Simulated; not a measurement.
# Ga7P7 zinc blende off sphere (Ga7P7H20): single points with varied inputs, part 2 of 2

Gaussian basis; the settings change from run to run. Earlier steps stand in the parts before.

**4. RPBE/def2-SVPD**

Options: atoms shaken by 0.08 Å, density fitting with def2-universal-jkfit, D3(BJ) dispersion.

in.yaml

```yaml
crystal:
  periodic: [false, false, false]
  atoms:
    - {symbol: Ga, position_ang: [0.792903, -3.648005, 0.582297]}
    - {symbol: Ga, position_ang: [-2.114311, 2.174511, -2.244564]}
    - {symbol: Ga, position_ang: [0.654440, -0.803843, -2.201474]}
    - {symbol: Ga, position_ang: [-1.991674, -0.859075, 0.671809]}
    - {symbol: Ga, position_ang: [0.788344, -0.809331, 3.667795]}
    - {symbol: Ga, position_ang: [0.762724, 2.076936, 0.648110]}
    - {symbol: Ga, position_ang: [3.755982, -0.860585, 0.681718]}
    - {symbol: P, position_ang: [-3.291280, 0.702394, -0.715059]}
    - {symbol: P, position_ang: [-0.590348, -2.027483, -0.656140]}
    - {symbol: P, position_ang: [2.024730, -1.854259, 2.146391]}
    - {symbol: P, position_ang: [-0.813969, 0.641221, -3.385293]}
    - {symbol: P, position_ang: [-0.819618, 3.220326, -0.707388]}
    - {symbol: P, position_ang: [2.203971, 0.514257, -0.570429]}
    - {symbol: P, position_ang: [-0.652925, 0.669349, 2.031899]}
    - {symbol: H, position_ang: [1.551879, -4.465156, -0.338259]}
    - {symbol: H, position_ang: [-0.351983, -4.319109, 1.764159]}
    - {symbol: H, position_ang: [-3.193755, 3.111875, -3.165286]}
    - {symbol: H, position_ang: [1.663781, -1.607178, -3.102954]}
    - {symbol: H, position_ang: [-3.172324, -1.611565, 1.732152]}
    - {symbol: H, position_ang: [-0.360166, -1.639355, 4.185966]}
    - {symbol: H, position_ang: [1.656111, 0.276267, 4.354537]}
    - {symbol: H, position_ang: [1.725818, 3.198426, 1.758255]}
    - {symbol: H, position_ang: [4.235142, -1.674101, -0.403055]}
    - {symbol: H, position_ang: [4.293636, 0.427520, 1.736860]}
    - {symbol: H, position_ang: [-4.301976, 0.028325, -1.426984]}
    - {symbol: H, position_ang: [-4.219820, 1.455761, -0.005061]}
    - {symbol: H, position_ang: [-1.436381, -2.712479, -1.461208]}
    - {symbol: H, position_ang: [2.884112, -2.896050, 2.644457]}
    - {symbol: H, position_ang: [-1.589643, 0.122687, -4.173304]}
    - {symbol: H, position_ang: [0.069895, 1.401917, -4.242782]}
    - {symbol: H, position_ang: [0.138320, 4.233696, -1.452901]}
    - {symbol: H, position_ang: [-1.484594, 4.306429, 0.207870]}
    - {symbol: H, position_ang: [2.787975, 1.532044, -1.488255]}
    - {symbol: H, position_ang: [-1.552395, 1.425880, 2.691304]}
basis:
  gaussian: {orbitals: def2-SVPD, fitting: {mean_field: def2-universal-jkfit}}
hamiltonian: {xc: {name: RPBE}, dispersion: d3bj}
scf: {omitted_lower_state_checks: [starts]}
output: {forces: true}
```

The run is started by

```bash
$ dft run in.yaml --threads 2 --pin off --events-out ev --progress --plain --max-ram 32768MiB --backend cuda --devices 0, --max-vram 18GiB
```

Output:

```text
Functional definition: RPBE
  name "RPBE"
  cite "Hammer, Hansen & Nørskov, Phys. Rev. B 59, 7413 (1999) doi:10.1103/PhysRevB.59.7413"
  cite "Perdew, Burke & Ernzerhof, Phys. Rev. Lett. 77, 3865 (1996) doi:10.1103/PhysRevLett.77.3865"
  parameter kappa = 0.804
  parameter beta = 0.06672455060314922
  exchange = rpbe_x(kappa = kappa, mu = beta*pi^2/3)
  correlation = pbe_c(beta = beta)
these checks for a lower state are left out or cut short: starts
3118 factors; integrals over basis functions are off by at most 4.1e-1 eV
mean field evaluation 1: about -431897.9479 eV, gradient 8.3e1 eV
mean field evaluation 2: about -431842.8433 eV, gradient 1.5e2 eV
mean field evaluation 4: about -431908.5571 eV, gradient 8.1e0 eV
mean field evaluation 8: about -431908.9237 eV, gradient 8.0e-1 eV
mean field evaluation 16: about -431908.9251 eV, gradient 1.6e-3 eV
mean field -431908.92505241 eV, -15872.3602372920 hartree, gradient 6.0e-5 eV, S^2 0.000000; 0 other end points of the search recorded, 0 dependent functions left out
the calculation of the forces begins
reference -431908.92516903 eV, -15872.3602415775 hartree; 171, 171 occupied and 423, 423 virtual orbitals, 3118 factors
Total energy: -431919.67917869 eV, -15872.7554441432 hartree
Atom 0 at     0.792903    -3.648005     0.582297 Å, force    -2.056813     1.921056     3.567996 eV/Å
Atom 1 at    -2.114311     2.174511    -2.244564 Å, force    -2.348463     0.463824    -0.701655 eV/Å
Atom 2 at     0.654440    -0.803843    -2.201474 Å, force     1.342781     0.451039     1.453644 eV/Å
Atom 3 at    -1.991674    -0.859075     0.671809 Å, force    -1.144065     0.664843     2.261081 eV/Å
Atom 4 at     0.788344    -0.809331     3.667795 Å, force    -0.815468     1.640634     0.042403 eV/Å
Atom 5 at     0.762724     2.076936     0.648110 Å, force     1.222342    -0.367231     1.810081 eV/Å
Atom 6 at     3.755982    -0.860585     0.681718 Å, force    -1.344033     2.685089     3.329102 eV/Å
Atom 7 at    -3.291280     0.702394    -0.715059 Å, force     1.040910    -0.392842    -0.374554 eV/Å
Atom 8 at    -0.590348    -2.027483    -0.656140 Å, force     1.633882     0.335349     0.593704 eV/Å
Atom 9 at     2.024730    -1.854259     2.146391 Å, force     0.972950    -2.018999    -3.471836 eV/Å
Atom 10 at    -0.813969     0.641221    -3.385293 Å, force     5.253041     3.306664     4.477531 eV/Å
Atom 11 at    -0.819618     3.220326    -0.707388 Å, force     1.779269     3.317880     0.822430 eV/Å
Atom 12 at     2.203971     0.514257    -0.570429 Å, force    -1.943955     1.016533    -1.409352 eV/Å
Atom 13 at    -0.652925     0.669349     2.031899 Å, force     2.010605    -1.993934    -1.738857 eV/Å
Atom 14 at     1.551879    -4.465156    -0.338259 Å, force     1.347045    -1.137610    -1.475265 eV/Å
Atom 15 at    -0.351983    -4.319109     1.764159 Å, force     0.952144     0.528934    -1.147327 eV/Å
Atom 16 at    -3.193755     3.111875    -3.165286 Å, force     0.908136    -0.691460     0.611548 eV/Å
Atom 17 at     1.663781    -1.607178    -3.102954 Å, force    -0.206589    -0.038735    -0.258084 eV/Å
Atom 18 at    -3.172324    -1.611565     1.732152 Å, force     1.011272     0.539220    -1.128606 eV/Å
Atom 19 at    -0.360166    -1.639355     4.185966 Å, force    -0.678246    -0.615001     0.539007 eV/Å
Atom 20 at     1.656111     0.276267     4.354537 Å, force     0.130630     0.260394     0.359836 eV/Å
Atom 21 at     1.725818     3.198426     1.758255 Å, force    -1.046341    -0.905487    -1.286987 eV/Å
Atom 22 at     4.235142    -1.674101    -0.403055 Å, force     1.095779    -1.514094    -1.569197 eV/Å
Atom 23 at     4.293636     0.427520     1.736860 Å, force    -0.009858    -1.177105    -1.037559 eV/Å
Atom 24 at    -4.301976     0.028325    -1.426984 Å, force    -0.178668    -0.330193    -0.507973 eV/Å
Atom 25 at    -4.219820     1.455761    -0.005061 Å, force    -0.301602     0.638982     0.632196 eV/Å
Atom 26 at    -1.436381    -2.712479    -1.461208 Å, force    -1.222966    -1.066774    -1.101203 eV/Å
Atom 27 at     2.884112    -2.896050     2.644457 Å, force    -0.206041     0.193223     0.383708 eV/Å
Atom 28 at    -1.589643     0.122687    -4.173304 Å, force    -4.422575    -3.094425    -4.748029 eV/Å
Atom 29 at     0.069895     1.401917    -4.242782 Å, force    -0.436498    -0.201711     0.055100 eV/Å
Atom 30 at     0.138320     4.233696    -1.452901 Å, force    -1.438901    -1.281858     0.792774 eV/Å
Atom 31 at    -1.484594     4.306429     0.207870 Å, force     0.604898    -1.543174    -1.339612 eV/Å
Atom 32 at     2.787975     1.532044    -1.488255 Å, force    -0.165662    -0.763305     0.561349 eV/Å
Atom 33 at    -1.552395     1.425880     2.691304 Å, force    -1.338939     1.170276     1.002605 eV/Å
Dipole moment:    -1.165804     1.032610    -1.816479 e Å
Checks for a lower state left out: starts
```

Run time: 11 s. Hardware: 1 × H100 (card shared with other runs) with 2 threads of AMD EPYC 7R13, shared host; peak host memory 1.1 GiB.

Largest force 7.654 eV/Å, dipole 11.49 D.

**5. BLYP/aug-cc-pVDZ**

Options: density fitting with def2-universal-jkfit, D3(BJ) dispersion.

in.yaml

```yaml
crystal:
  periodic: [false, false, false]
  atoms:
    - {symbol: Ga, position_ang: [0.727166, -3.613647, 0.727023]}
    - {symbol: Ga, position_ang: [-2.209384, 2.212315, -2.207140]}
    - {symbol: Ga, position_ang: [0.790142, -0.795947, -2.046958]}
    - {symbol: Ga, position_ang: [-2.048467, -0.793878, 0.795422]}
    - {symbol: Ga, position_ang: [0.730676, -0.732988, 3.610727]}
    - {symbol: Ga, position_ang: [0.794747, 2.044428, 0.795426]}
    - {symbol: Ga, position_ang: [3.611664, -0.729736, 0.726119]}
    - {symbol: P, position_ang: [-3.291744, 0.708803, -0.701468]}
    - {symbol: P, position_ang: [-0.613538, -2.033086, -0.609350]}
    - {symbol: P, position_ang: [1.967896, -1.969751, 1.964031]}
    - {symbol: P, position_ang: [-0.705677, 0.707480, -3.290518]}
    - {symbol: P, position_ang: [-0.701348, 3.292262, -0.704136]}
    - {symbol: P, position_ang: [2.029994, 0.607914, -0.611436]}
    - {symbol: P, position_ang: [-0.609275, 0.607755, 2.033307]}
    - {symbol: H, position_ang: [1.649027, -4.351176, -0.325575]}
    - {symbol: H, position_ang: [-0.321677, -4.351035, 1.653224]}
    - {symbol: H, position_ang: [-3.116683, 3.120765, -3.113846]}
    - {symbol: H, position_ang: [1.583945, -1.591196, -3.148934]}
    - {symbol: H, position_ang: [-3.150874, -1.587422, 1.590309]}
    - {symbol: H, position_ang: [-0.319381, -1.658000, 4.347876]}
    - {symbol: H, position_ang: [1.655331, 0.316837, 4.348683]}
    - {symbol: H, position_ang: [1.591704, 3.144148, 1.590626]}
    - {symbol: H, position_ang: [4.350599, -1.652504, -0.324618]}
    - {symbol: H, position_ang: [4.347344, 0.321476, 1.651031]}
    - {symbol: H, position_ang: [-4.237606, -0.024148, -1.487630]}
    - {symbol: H, position_ang: [-4.229935, 1.498658, 0.037338]}
    - {symbol: H, position_ang: [-1.477189, -2.784055, -1.471642]}
    - {symbol: H, position_ang: [2.796781, -2.798522, 2.791191]}
    - {symbol: H, position_ang: [-1.492029, -0.023654, -4.237618]}
    - {symbol: H, position_ang: [0.034594, 1.497569, -4.227363]}
    - {symbol: H, position_ang: [0.039103, 4.228743, -1.494480]}
    - {symbol: H, position_ang: [-1.485033, 4.239828, 0.029266]}
    - {symbol: H, position_ang: [2.779687, 1.471181, -1.475258]}
    - {symbol: H, position_ang: [-1.470571, 1.470583, 2.786361]}
basis:
  gaussian: {orbitals: aug-cc-pVDZ, fitting: {mean_field: def2-universal-jkfit}}
hamiltonian: {xc: {name: BLYP}, dispersion: d3bj}
output: {forces: true}
```

Launched as before.

Output:

```text
Functional definition: BLYP
  name "BLYP"
  cite "Becke, Phys. Rev. A 38, 3098 (1988) doi:10.1103/PhysRevA.38.3098"
  cite "Lee, Yang & Parr, Phys. Rev. B 37, 785 (1988) doi:10.1103/PhysRevB.37.785"
  parameter beta = 0.0042
  parameter a = 0.04918
  parameter b = 0.132
  parameter c = 0.2533
  parameter d = 0.349
  exchange = b88_x(beta = beta)
  correlation = lyp_c(a = a, b = b, c = c, d = d)
3118 factors; integrals over basis functions are off by at most 3.4e-1 eV
mean field evaluation 1: about -431991.9869 eV, gradient 6.2e1 eV
mean field evaluation 2: about -431982.2847 eV, gradient 8.2e1 eV
mean field evaluation 4: about -432003.8926 eV, gradient 6.8e0 eV
mean field evaluation 8: about -432004.0347 eV, gradient 2.9e-1 eV
mean field evaluation 16: about -432004.0350 eV, gradient 1.0e-4 eV
mean field -432004.03501557 eV, -15875.8554639701 hartree, gradient 5.6e-5 eV, S^2 0.000000; 0 other end points of the search recorded, 0 dependent functions left out
the calculation of the forces begins
reference -432004.03610038 eV, -15875.8555038362 hartree; 171, 171 occupied and 450, 450 virtual orbitals, 3118 factors
Total energy: -432008.64646363 eV, -15876.0249315606 hartree
Atom 0 at     0.727166    -3.613647     0.727023 Å, force     0.022545    -0.250540     0.022407 eV/Å
Atom 1 at    -2.209384     2.212315    -2.207140 Å, force    -0.165862     0.167314    -0.166577 eV/Å
Atom 2 at     0.790142    -0.795947    -2.046958 Å, force     0.108660    -0.107826    -0.167761 eV/Å
Atom 3 at    -2.048467    -0.793878     0.795422 Å, force    -0.167286    -0.108392     0.108642 eV/Å
Atom 4 at     0.730676    -0.732988     3.610727 Å, force     0.022520    -0.022331     0.250757 eV/Å
Atom 5 at     0.794747     2.044428     0.795426 Å, force     0.109105     0.167784     0.107931 eV/Å
Atom 6 at     3.611664    -0.729736     0.726119 Å, force     0.250886    -0.021831     0.021810 eV/Å
Atom 7 at    -3.291744     0.708803    -0.701468 Å, force    -0.162398    -0.030267     0.030164 eV/Å
Atom 8 at    -0.613538    -2.033086    -0.609350 Å, force    -0.073656    -0.099635    -0.073437 eV/Å
Atom 9 at     1.967896    -1.969751     1.964031 Å, force     0.066791    -0.067055     0.066845 eV/Å
Atom 10 at    -0.705677     0.707480    -3.290518 Å, force     0.029646    -0.030514    -0.162647 eV/Å
Atom 11 at    -0.701348     3.292262    -0.704136 Å, force     0.029821     0.162495     0.030274 eV/Å
Atom 12 at     2.029994     0.607914    -0.611436 Å, force     0.099693     0.072817    -0.073154 eV/Å
Atom 13 at    -0.609275     0.607755     2.033307 Å, force    -0.073064     0.073049     0.099960 eV/Å
Atom 14 at     1.649027    -4.351176    -0.325575 Å, force    -0.006423    -0.014125    -0.005995 eV/Å
Atom 15 at    -0.321677    -4.351035     1.653224 Å, force    -0.006193    -0.014389    -0.006606 eV/Å
Atom 16 at    -3.116683     3.120765    -3.113846 Å, force    -0.010185     0.010078    -0.009923 eV/Å
Atom 17 at     1.583945    -1.591196    -3.148934 Å, force     0.010740    -0.010728     0.006871 eV/Å
Atom 18 at    -3.150874    -1.587422     1.590309 Å, force     0.006739    -0.010947     0.010871 eV/Å
Atom 19 at    -0.319381    -1.658000     4.347876 Å, force    -0.006116     0.006441     0.014388 eV/Å
Atom 20 at     1.655331     0.316837     4.348683 Å, force    -0.006481     0.006012     0.014195 eV/Å
Atom 21 at     1.591704     3.144148     1.590626 Å, force     0.010772    -0.006907     0.010768 eV/Å
Atom 22 at     4.350599    -1.652504    -0.324618 Å, force     0.014242     0.006062    -0.005790 eV/Å
Atom 23 at     4.347344     0.321476     1.651031 Å, force     0.014636     0.005747    -0.006299 eV/Å
Atom 24 at    -4.237606    -0.024148    -1.487630 Å, force    -0.037032    -0.028321    -0.031270 eV/Å
Atom 25 at    -4.229935     1.498658     0.037338 Å, force    -0.036727     0.031307     0.028493 eV/Å
Atom 26 at    -1.477189    -2.784055    -1.471642 Å, force    -0.036007    -0.008844    -0.035809 eV/Å
Atom 27 at     2.796781    -2.798522     2.791191 Å, force     0.023801    -0.024264     0.024026 eV/Å
Atom 28 at    -1.492029    -0.023654    -4.237618 Å, force    -0.031458    -0.028566    -0.037130 eV/Å
Atom 29 at     0.034594     1.497569    -4.227363 Å, force     0.028291     0.031122    -0.036653 eV/Å
Atom 30 at     0.039103     4.228743    -1.494480 Å, force     0.028193     0.036770    -0.031172 eV/Å
Atom 31 at    -1.485033     4.239828     0.029266 Å, force    -0.031275     0.037000     0.028586 eV/Å
Atom 32 at     2.779687     1.471181    -1.475258 Å, force     0.009056     0.035647    -0.035727 eV/Å
Atom 33 at    -1.470571     1.470583     2.786361 Å, force    -0.035973     0.035838     0.008962 eV/Å
Dipole moment:    -1.349604     1.350958    -1.348054 e Å
```

It took 13 s on 1 × H100 (card shared with other runs) with 2 threads of AMD EPYC 7R13, shared host; peak host memory 1.1 GiB.

Largest force 0.289 eV/Å, dipole 11.23 D.

**6. All runs side by side**

```csv
level,charge,multiplicity,geometry,functions,energy (eV),time
wPBEh/6-31G*,1,2,relaxed,418,-431867.325,33 s
HSE06/cc-pVTZ,0,1,relaxed,819,-431938.965,25 s
RPBE/def2-SVPD,0,1,shaken,594,-431919.679,11 s
BLYP/aug-cc-pVDZ,0,1,relaxed,621,-432008.646,13 s
```

**7. Outcome**

What follows sums up all 2 parts.

```
                                         quantity                 value
                                             runs                     4
                                         quickest  RPBE/def2-SVPD, 11 s
                                          slowest    wPBEh/6-31G*, 33 s
spread of total energies, same state and geometry               69.7 eV
                  dipole, same state and geometry      11.23 to 11.85 D
```

In words: Run time spans a factor of 3, from RPBE/def2-SVPD to wPBEh/6-31G*. The totals spread over 70 eV; they can't be compared across methods or bases. At the PBE-D4/def2-SVP geometry and in the same state, runs without warnings or point charges leave forces up to 0.50 eV/Å (HSE06/cc-pVTZ), against 7.7 eV/Å where the atoms were moved.
